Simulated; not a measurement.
The system is Ir3Rh.

```
CELL_PARAMETERS angstrom
3.84034 0.00000 0.00000
0.00000 3.84034 0.00000
0.00000 0.00000 3.84034
ATOMIC_POSITIONS crystal
Ir 0.50000 0.50000 0.00000
Ir 0.00000 0.50000 0.50000
Ir 0.50000 0.00000 0.50000
Rh 0.00000 0.00000 0.00000
```

The cell comes from a database or a generator and needn't be the stable form of this composition.

Program: an electronic-structure code. Alike in all runs: task band structure; potentials or basis all-electron LAPW, scalar-relativistic; no spin polarisation; cell as given; k mesh 7 × 7 × 7; cutoff (eV) 262; smearing fermi-dirac 0.05 eV; basis error allowed 0.002 eV/atom.

**Question.** Order these runs on this cell by their pressure, lowest first.
A. level LDA
B. level PBEsol
C. level r2SCAN

**Answer.** A (-12.0 GPa), B (-6.2 GPa), C (-1.9 GPa).

Not every run made on this cell is shown here.

Time and hardware: 3 timed runs behind this (inputs of 4 atoms) took 40 to 45 s of wall time each, on 2 threads of Arm Neoverse V2. The hosts were shared, and the program was a development build.
